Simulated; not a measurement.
# Zn2GeN3: one candidate of a structure search, part 3 of 3

The task: take a trial cell of Zn2GeN3 to zero force and stress.

DFT PBE, scalar-relativistic, plane waves, PAW. Earlier steps stand in the parts before.

### 4 Final relaxation

The end of the coarse run is made exact in the group found at a tolerance of 0.06 Å and reduced to its primitive cell.

The input, input.yaml:

```yaml
crystal:
  lattice:
    - [2.7260390904, 1.5738794027, 2.6058632994]
    - [-2.7260390904, 1.5738794027, 2.6058632994]
    - [0.0, -3.1477588053, 2.6058632994]
  atoms:
    - { symbol: Zn, position: [0.8421812001, 0.8421812001, 0.8421812001] }
    - { symbol: Zn, position: [0.1578187999, 0.1578187999, 0.1578187999] }
    - { symbol: Ge, position: [0.5, 0.5, 0.5] }
    - { symbol: "N", position: [0.5, 0.0, 0.5] }
    - { symbol: "N", position: [0.5, 0.5, 0.0] }
    - { symbol: "N", position: [0.0, 0.5, 0.5] }
basis:
  ecutwfc: 420
kpoints:
  mp_grid: { grid: [12, 12, 12] }
hamiltonian:
  xc: pbe
scf:
  occupations: { method: gaussian, width: 0.1 }
output:
  forces: true
  stress: true
  eigenvalues: true
relax:
  adjacent_minimum: "off"
  f_tol: 0.01
  max_steps: 80
  cell: { stress_tol: 0.05 }
```

Launch:

```
$ dft run input.yaml --threads 1 --pin off --max-ram 2560MiB --backend cpu --events-out ev --progress --plain --runs-dir out
```

Standard output:

```text
Warning: RAYON_NUM_THREADS=1 ignored (pool sized by the plan → 1); use --threads N
Engine: dft, x86_64-unknown-linux-gnu
Pseudopotentials: kind: paw
Pseudopotential: Zn, paw, valence charge 12, recommended cutoff 420 eV (normal), Zn.paw
Pseudopotential: Ge, paw, valence charge 14, recommended cutoff 420 eV (normal), Ge.paw
Pseudopotential: N, paw, valence charge 5, recommended cutoff 420 eV (normal), N.paw
Functional definition: PBE
  parameter kappa = 0.804
  parameter beta = 0.06672455060314922
  exchange = pbe_x(kappa = kappa, mu = beta*pi^2/3)
  correlation = pbe_c(beta = beta)
Crystal: 6 atoms, lattice volume = 67.082 Å³
Basis set: ecut = 420 eV, 1311 PW (Γ), exchange–correlation on 60×60×60 points (8 copies of the dense FFT grid, shifted against one another)
Bands: 33, of which v1, the nominal top of the filled ones, is band 27 counted from 1 (26 counted from 0)
Symmetry: 12 space group operations
Space group: R-3m (ITA 166), of the structure as read, at distance tolerance 4.1e-5 Å
k-points: 189 of 1728
Non-local potential: Zn, projectors of the file, l = 0: 2, l = 1: 2, l = 2: 3, l = 3: 1
Non-local potential: Ge, projectors of the file, l = 0: 2, l = 1: 2, l = 2: 3, l = 3: 1
Non-local potential: N, projectors of the file, l = 0: 2, l = 1: 2, l = 2: 1
PAW form: soft (Blöchl's): semilocal exchange-correlation on the pseudo side does not see the compensation charge
PAW one-centre angular grid: Zn, 590 points (default); XC on 64 Gauss nodes
PAW one-centre angular grid: Ge, 590 points (default); XC on 64 Gauss nodes
PAW one-centre angular grid: N, 110 points (default); XC on 64 Gauss nodes
Initial density: superposition of atomic densities (neutral atoms: chi_scale 0, normalization atom), corrected by the library's trained network
Initial wavefunctions: pseudopotential atomic-orbital guess
Functional: x = pbe(κ = 0.804, μ = 0.2195149727645171), c = pbe(β = 0.06672455060314922)
SCF iter   1: F=—  HF=-12079.098559 eV  |F-HF|=—  |Δ(HF+E_count)|=         —  Δρ=5.44e-3  dr2=2.25e-2  ethr=1.77e-3  ⟨swp⟩=5.2  Hψ=26481  notcnv=0  defer=8
preconditioner: auto → Kerker (q_TF=auto, 2.623 Å⁻¹)  [metal: Δε(μ)=0.006 eV  Ē_g=14.572 eV  σ=0.100 eV  W_gap=0.03  n_scr=20 (ndim 8)  ℏωp=33.0 eV  f_vac=0.000  D(μ)=4.27/eV (n_scr^D=44)]
SCF iter   2: F=—  HF=-12079.094915 eV  |F-HF|=—  |Δ(HF+E_count)|=   3.64e-3  Δρ=2.83e-3  dr2=6.60e-3  ethr=4.25e-5  ⟨swp⟩=1.0  Hψ=7749  notcnv=0  defer=15
SCF iter   3: F=—  HF=-12079.093512 eV  |F-HF|=—  |Δ(HF+E_count)|=   1.40e-3  Δρ=1.05e-3  dr2=9.61e-4  ethr=1.25e-5  ⟨swp⟩=2.4  Hψ=9851  notcnv=0  defer=15
SCF iter   4: F=—  HF=-12079.093174 eV  |F-HF|=—  |Δ(HF+E_count)|=   3.38e-4  Δρ=3.59e-4  dr2=1.33e-4  ethr=1.81e-6  ⟨swp⟩=2.4  Hψ=10998  notcnv=0  defer=15
SCF iter   5: F=—  HF=-12079.093119 eV  |F-HF|=—  |Δ(HF+E_count)|=   5.51e-5  Δρ=1.31e-4  dr2=1.24e-5  ethr=2.52e-7  ⟨swp⟩=2.0  Hψ=9602  notcnv=0  defer=15
SCF iter   6: F=—  HF=-12079.093187 eV  |F-HF|=—  |Δ(HF+E_count)|=   6.79e-5  Δρ=6.46e-5  dr2=3.00e-6  ethr=2.34e-8  ⟨swp⟩=2.0  Hψ=10076  notcnv=0  defer=17
SCF iter   7: F=—  HF=-12079.093186 eV  |F-HF|=—  |Δ(HF+E_count)|=   6.47e-7  Δρ=2.17e-5  dr2=2.29e-7  ethr=5.65e-9  ⟨swp⟩=2.0  Hψ=10582  notcnv=0  defer=17
SCF iter   8: F=-12079.093186 eV  HF=-12079.093186 eV  |F-HF|=4.74e-9  |Δ(HF+E_count)|=   6.56e-8  Δρ=6.01e-6  dr2=1.56e-8  ethr=1.89e-10  ⟨swp⟩=7.9  Hψ=24135  notcnv=0
SCF 1 converged in 8 iterations: F = -12079.093186 eV  dr2 = 1.56e-8
relax step   1: F+E_penalty+E_count = -12079.09318637 eV  Δ(F+E_penalty+E_count) = +0.000e0 eV  max|allowed force component| = 4.878e-3 eV/Å  Δτ_max = 0.0000 Å  P = +0.135 GPa  Ω = 67.082 Å³  (8 SCF iters, dr2 threshold 1.00e-7 eV, accepted)
Crystal: 6 atoms, lattice volume = 67.108 Å³
Initial density: handed on by an earlier stage of this run
Initial wavefunctions: those handed on with the density
iter 1 solved again at ethr=8.74e-9 eV; its pass at ethr=3.10e-3 eV (dr2=4.63e-6 eV) is discarded
SCF iter   1: F=—  HF=-12079.093056 eV  |F-HF|=—  |Δ(HF+E_count)|=         —  Δρ=8.86e-5  dr2=4.56e-6  ethr=8.74e-9  ⟨swp⟩=2.0  Hψ=27290  notcnv=0
preconditioner: auto → Kerker (q_TF=auto, 2.623 Å⁻¹)  [metal: Δε(μ)=0.005 eV  Ē_g=14.555 eV  σ=0.100 eV  W_gap=0.03  n_scr=20 (ndim 8)  ℏωp=33.0 eV  f_vac=0.000  D(μ)=4.35/eV (n_scr^D=44)]
SCF iter   2: F=—  HF=-12079.093126 eV  |F-HF|=—  |Δ(HF+E_count)|=   7.05e-5  Δρ=4.40e-5  dr2=1.05e-6  ethr=8.60e-9  ⟨swp⟩=2.0  Hψ=9416  notcnv=0
iter 3 did not close the SCF: its close was put off for the readings that it lacked (scf_convergence_deferred on its scf_iter line)
SCF iter   3: F=-12079.093126 eV  HF=-12079.093126 eV  |F-HF|=1.20e-7  |Δ(HF+E_count)|=   2.09e-7  Δρ=1.48e-5  dr2=8.76e-8  ethr=1.98e-9  ⟨swp⟩=2.0  Hψ=9860  notcnv=0
iter 4 did not close the SCF: its close was put off for the readings that it lacked (scf_convergence_deferred on its scf_iter line)
SCF iter   4: F=-12079.093126 eV  HF=-12079.093126 eV  |F-HF|=2.27e-9  |Δ(HF+E_count)|=   3.38e-8  Δρ=4.87e-6  dr2=1.13e-8  ethr=1.65e-10  ⟨swp⟩=2.0  Hψ=9466  notcnv=0
iter 5 did not close the SCF: its close was put off for the readings that it lacked (scf_convergence_deferred on its scf_iter line)
SCF iter   5: F=-12079.093126 eV  HF=-12079.093126 eV  |F-HF|=3.64e-11  |Δ(HF+E_count)|=  7.17e-10  Δρ=1.41e-6  dr2=1.03e-9  ethr=2.14e-11  ⟨swp⟩=2.1  Hψ=8374  notcnv=0
SCF iter   6: F=-12079.093126 eV  HF=-12079.093126 eV  |F-HF|=1.64e-11  |Δ(HF+E_count)|=  1.89e-10  Δρ=2.49e-7  dr2=3.58e-11  ethr=1.94e-12  ⟨swp⟩=1.0  Hψ=17362  notcnv=0
SCF 2 converged in 6 iterations: F = -12079.093126 eV  dr2 = 3.58e-11
relax step   2: F+E_penalty+E_count = -12079.09312603 eV  Δ(F+E_penalty+E_count) = +6.034e-5 eV  max|allowed force component| = 3.206e-3 eV/Å  Δτ_max = 0.0001 Å  P = +0.070 GPa  Ω = 67.108 Å³  energy of the carried Pulay correction = -8.999e-5 eV  (6 SCF iters, dr2 threshold 1.60e-7 eV, accepted)
Crystal: 6 atoms, lattice volume = 67.150 Å³
iter 1 solved again at ethr=1.77e-8 eV; its pass at ethr=3.10e-3 eV (dr2=9.36e-6 eV) is discarded
SCF iter   1: F=—  HF=-12079.092928 eV  |F-HF|=—  |Δ(HF+E_count)|=         —  Δρ=1.12e-4  dr2=9.33e-6  ethr=1.77e-8  ⟨swp⟩=2.4  Hψ=26856  notcnv=0
preconditioner: auto → Kerker (q_TF=auto, 2.623 Å⁻¹)  [metal: Δε(μ)=0.004 eV  Ē_g=14.551 eV  σ=0.100 eV  W_gap=0.02  n_scr=20 (ndim 8)  ℏωp=33.0 eV  f_vac=0.000  D(μ)=4.36/eV (n_scr^D=44)]
SCF iter   2: F=—  HF=-12079.092998 eV  |F-HF|=—  |Δ(HF+E_count)|=   7.04e-5  Δρ=5.15e-5  dr2=1.97e-6  ethr=1.76e-8  ⟨swp⟩=1.0  Hψ=6242  notcnv=0
SCF iter   3: F=—  HF=-12079.092998 eV  |F-HF|=—  |Δ(HF+E_count)|=   4.11e-7  Δρ=1.26e-5  dr2=6.97e-8  ethr=3.71e-9  ⟨swp⟩=2.0  Hψ=8637  notcnv=0
iter 4 did not close the SCF: its close was put off for the readings that it lacked (scf_convergence_deferred on its scf_iter line)
SCF iter   4: F=-12079.092998 eV  HF=-12079.092998 eV  |F-HF|=2.76e-8  |Δ(HF+E_count)|=   3.46e-9  Δρ=6.37e-6  dr2=1.92e-8  ethr=1.31e-10  ⟨swp⟩=2.0  Hψ=9506  notcnv=0
iter 5 did not close the SCF: its close was put off for the readings that it lacked (scf_convergence_deferred on its scf_iter line)
SCF iter   5: F=-12079.092998 eV  HF=-12079.092998 eV  |F-HF|=3.46e-11  |Δ(HF+E_count)|=   7.60e-9  Δρ=1.62e-6  dr2=1.43e-9  ethr=3.62e-11  ⟨swp⟩=2.0  Hψ=9112  notcnv=0
SCF iter   6: F=-12079.092998 eV  HF=-12079.092998 eV  |F-HF|=1.82e-12  |Δ(HF+E_count)|=  1.80e-10  Δρ=3.02e-7  dr2=6.52e-11  ethr=2.69e-12  ⟨swp⟩=1.3  Hψ=17449  notcnv=0
SCF 3 converged in 6 iterations: F = -12079.092998 eV  dr2 = 6.52e-11
relax step   3: F+E_penalty+E_count = -12079.09299797 eV  Δ(F+E_penalty+E_count) = +1.281e-4 eV  max|allowed force component| = 2.776e-4 eV/Å  Δτ_max = 0.0000 Å  P = -0.017 GPa  Ω = 67.150 Å³  energy of the carried Pulay correction = -2.245e-4 eV  (6 SCF iters, dr2 threshold 2.20e-8 eV, accepted)
Initial wavefunctions: pseudopotential atomic-orbital guess (no wavefunctions were taken with the density)
iter 1 solved again at ethr=5.12e-8 eV; its pass at ethr=3.10e-3 eV (dr2=2.71e-5 eV) is discarded
SCF iter   1: F=—  HF=-12079.093015 eV  |F-HF|=—  |Δ(HF+E_count)|=         —  Δρ=1.91e-4  dr2=5.08e-7  ethr=5.12e-8  ⟨swp⟩=2.3  Hψ=39387  notcnv=0
preconditioner: auto → Kerker (q_TF=auto, 2.623 Å⁻¹)  [metal: Δε(μ)=0.005 eV  Ē_g=14.551 eV  σ=0.100 eV  W_gap=0.03  n_scr=20 (ndim 8)  ℏωp=33.0 eV  f_vac=0.000  D(μ)=4.36/eV (n_scr^D=44)]
SCF iter   2: F=—  HF=-12079.093187 eV  |F-HF|=—  |Δ(HF+E_count)|=   1.72e-4  Δρ=9.67e-5  dr2=1.31e-7  ethr=9.59e-10  ⟨swp⟩=1.8  Hψ=8294  notcnv=0
SCF iter   3: F=—  HF=-12079.093222 eV  |F-HF|=—  |Δ(HF+E_count)|=   3.45e-5  Δρ=2.33e-6  dr2=1.09e-9  ethr=2.48e-10  ⟨swp⟩=1.0  Hψ=6237  notcnv=0
SCF iter   4: F=—  HF=-12079.093222 eV  |F-HF|=—  |Δ(HF+E_count)|=   6.18e-9  Δρ=5.74e-7  dr2=1.38e-10  ethr=2.05e-12  ⟨swp⟩=2.0  Hψ=11041  notcnv=0
iter 5 did not close the SCF: its close was put off for the readings that it lacked (scf_convergence_deferred on its scf_iter line)
SCF iter   5: F=-12079.093222 eV  HF=-12079.093222 eV  |F-HF|=1.82e-12  |Δ(HF+E_count)|=  2.91e-11  Δρ=1.72e-7  dr2=1.31e-11  ethr=1.00e-12  ⟨swp⟩=2.4  Hψ=8291  notcnv=0
SCF iter   6: F=-12079.093222 eV  HF=-12079.093222 eV  |F-HF|=3.64e-12  |Δ(HF+E_count)|=  7.28e-12  Δρ=5.81e-8  dr2=1.73e-12  ethr=1.00e-12  ⟨swp⟩=3.0  Hψ=19749  notcnv=0
SCF 4 converged in 6 iterations: F = -12079.093222 eV  dr2 = 1.73e-12
relax step   4: F+E_penalty+E_count = -12079.09322171 eV  Δ(F+E_penalty+E_count) = -2.237e-4 eV  max|allowed force component| = 3.228e-4 eV/Å  Δτ_max = 0.0000 Å  P = -0.013 GPa  Ω = 67.150 Å³  stress off target by 2.14e-2 GPa  SCF on the basis re-selected at this cell (its energy is not comparable with the rows above)  (6 SCF iters)
basis re-selected at this cell: Δ(F+E_penalty+E_count) = -2.237e-4 eV, ΔP = +0.004 GPa vs the last step (what re-selecting the basis moved, of the pressure what is left beyond the Pulay correction that the steps carried, after the strain that the cell walked since its last selection, with what the two solves' SCF thresholds leave and, on support functions, any second-order correction that the steps lacked; it is no measure of the basis error at this ecutwfc). This SCF's stress stands 2.14e-2 GPa from its target on what of the cell is left free (relax.cell.stress_tol is 5.00e-2 GPa) and its largest allowed force component is 3.23e-4 eV/Å (relax.f_tol is 1.00e-2 eV/Å): within both
SCF converged after 6 iterations
Free energy (F): -12079.093222 eV
Harris-Foulkes:  -12079.093222 eV  (|F-HF|=3.64e-12)
Internal energy: -12079.071442 eV  (E = F + TS)
E sigma→0 (E₀):  -12079.082332 eV
Entropy (-TS):   -0.021780 eV (-3.630 meV/atom)
Fermi energy:    10.151715 eV
--- Per-component energies (eV) ---
  E_band       = 19.761026
  E_kinetic    = 756.017826
  E_local      = -5800.836585  (includes V_loc(G=0)·N_el)
  E_nonlocal   = 1792.311315
  E_hartree    = 2418.519598
  E_xc         = -525.899284
  E_vxc        = -392.440226  (∫ρ·V_xc dr)
  E_paw        = -6062.005633  (= ΣΔE_a)
  E_vpaw       = -1172.330326  (= ΣTr[D̂ρ^β])
  E_aug_tail   = -0.000187  (compensation charges beyond the density's cutoff)
  E_ewald      = -4657.178492
  E_smearing   = -0.021780  (= −TS)
  E_closure    = 0.000000  (closes the sum)
  Σ components = -12079.093222   (vs F -12079.093222, Δ=0.00e0)
--- Forces (eV/Å), atoms counted from 1 ---
  atom   1  Zn     0.00000000    -0.00000000    -0.00032281
  atom   2  Zn    -0.00000000     0.00000000     0.00032281
  atom   3  Ge     0.00000000     0.00000000    -0.00000000
  atom   4  N      0.00000000    -0.00000000     0.00000000
  atom   5  N     -0.00000000    -0.00000000    -0.00000000
  atom   6  N      0.00000000     0.00000000    -0.00000000
  max |Σ_I F_I| component: 8.10e-18 eV/Å
--- Stress (GPa, compression-positive) ---
       -0.021424      -0.000000      -0.000000
       -0.000000      -0.021424       0.000000
       -0.000000       0.000000       0.003516
  P = ⅓ Tr σ = -0.0131 GPa (-0.131 kbar)
--- Band table (eV; the first three rows and the last of 189) ---
  k-point 0: bands = ["-14.5833", "-14.5833", "-14.4945", "-14.4836", "-14.4836", "-6.7065", "-2.5381", "-2.5381", "2.3233", "2.9335", "2.9335", "3.2082", "3.2082", "3.2766", "3.7497", "3.7497", "4.2901", "4.2901", "4.5493", "5.3014", "5.3014", "7.2464", "7.8441", "9.1152", "9.1152", "9.4954", "9.7679", "9.7679", "10.0901", "15.5737", "15.5737", "17.9467", "18.4345"]
  k-point 1: bands = ["-14.5832", "-14.5818", "-14.4947", "-14.4838", "-14.4836", "-6.6660", "-2.6394", "-2.5385", "2.3477", "2.9440", "2.9597", "3.2005", "3.2157", "3.3064", "3.7505", "3.7528", "4.2491", "4.2810", "4.6000", "5.2132", "5.3001", "7.4637", "7.6926", "8.9580", "9.0457", "9.2837", "9.7457", "10.0582", "10.2633", "15.5195", "15.7309", "17.6976", "18.8774"]
  k-point 2: bands = ["-14.5832", "-14.5778", "-14.4951", "-14.4843", "-14.4838", "-6.5466", "-2.9191", "-2.5396", "2.4129", "2.9753", "3.0350", "3.1963", "3.2351", "3.3834", "3.7511", "3.7618", "4.1717", "4.2557", "4.7058", "5.0437", "5.2952", "7.1734", "8.1009", "8.8552", "8.8695", "8.9897", "9.6212", "10.0373", "11.0288", "15.2785", "16.1595", "17.6430", "19.1275"]
  k-point 188: bands = ["-14.5487", "-14.5487", "-14.5013", "-14.4896", "-14.4896", "-4.5662", "-3.6276", "-3.6276", "-0.9438", "3.3278", "3.3278", "3.3346", "3.4096", "3.7317", "3.7317", "3.9192", "3.9192", "4.2936", "4.2936", "4.3389", "5.6571", "5.6571", "8.5553", "9.1264", "9.1264", "10.7464", "10.7464", "10.9204", "15.4414", "15.4414", "16.6471", "16.9937", "18.2763"]
--- Relaxed structure (3 steps of the walk, 3 accepted, 1 SCFs on fresh bases) ---
  F+E_penalty+E_count = -12079.09322171 eV   max|allowed force component| = 3.228e-4 eV/Å   (the final SCF, on the basis selected at the relaxed cell)
  cell:  # Å, volume = 67.1497 Å³
    - [2.726567929896427, 1.5741847283061798, 2.607477555573503]
    - [-2.726567929896427, 1.5741847283061798, 2.607477555573503]
    - [-3.773222493749943e-33, -3.148369456562328, 2.6074775556037073]
  atoms:
    - { symbol: Zn, position: [0.8421664428731266, 0.8421664428731266, 0.8421664428731267] }
    - { symbol: Zn, position: [0.15783355712687314, 0.15783355712687314, 0.1578335571268732] }
    - { symbol: Ge, position: [0.4999999999999999, 0.4999999999999999, 0.4999999999999999] }
    - { symbol: N, position: [0.4999999999999999, -5.551115123125783e-17, 0.5] }
    - { symbol: N, position: [0.4999999999999999, 0.4999999999999999, 0.0] }
    - { symbol: N, position: [-5.551115123125783e-17, 0.4999999999999999, 0.5] }
```

It took 47 s on 1 thread of Intel Xeon 6975P-C (Granite Rapids), shared host; peak memory 0.65 GiB.

Relaxation path:

| step | energy from step 1 (eV/cell) | largest force component (eV/Å) | pressure (GPa) | volume (Å³) |
| --- | --- | --- | --- | --- |
| 1 | 0.0000 | 0.0049 | 0.13 | 67.08 |
| 2 | 0.0001 | 0.0032 | 0.07 | 67.11 |
| 3 | 0.0002 | 0.0003 | -0.02 | 67.15 |
| 4 | 0.0000 | 0.0003 | -0.01 | 67.15 |

Step 1 is the start. Step 4 repeats the geometry before it on a plane-wave basis chosen anew for that cell, so its energy need not be comparable with the rows above.

Lengths and angles in the start's conventional setting:

|  | before | after | change |
| --- | --- | --- | --- |
| a (Å) | 5.452 | 5.453 | 0.0 % |
| b (Å) | 5.452 | 5.453 | 0.0 % |
| c (Å) | 7.818 | 7.822 | +0.1 % |
| volume (Å³/atom) | 11.18 | 11.19 | +0.1 % |
| shortest distance (Å) | 2.043 | 2.044 | 0.0 % |
| space group (0.01 Å) | R-3m | R-3m | same |

The run keeps the 12 symmetry operations of the start, so it could not have lowered the symmetry.

### 5 Outcome

The summary covers parts 1 to 3. Changes of volume or cell count from the first structure of part 1.

```
                                                              quantity                                                                       value
                                symmetry at the end (tolerance 0.05 Å)                                                  space group R-3m (No. 166)
                                                     conventional cell  a = 5.453 Å, b = 5.453 Å, c = 7.822 Å, α = 90.00°, β = 90.00°, γ = 120.00°
                                                                volume                                                               11.19 Å³/atom
energy over the elements (uncorrected; H, N, O, F and Cl as molecules)                                                               +1.00 eV/atom
                                                       gap on the mesh                                                                none (metal)
```

What this shows: The space group R-3m (No. 166) is kept, and the volume per atom shrinks by 10.5 % from the first guess. With a positive formation energy it can't be a ground state. No finished test with a distortion of lower symmetry is shown, so the end may be a saddle point. Spin polarisation is off in the runs that give these values; a magnetic solution could lie lower.
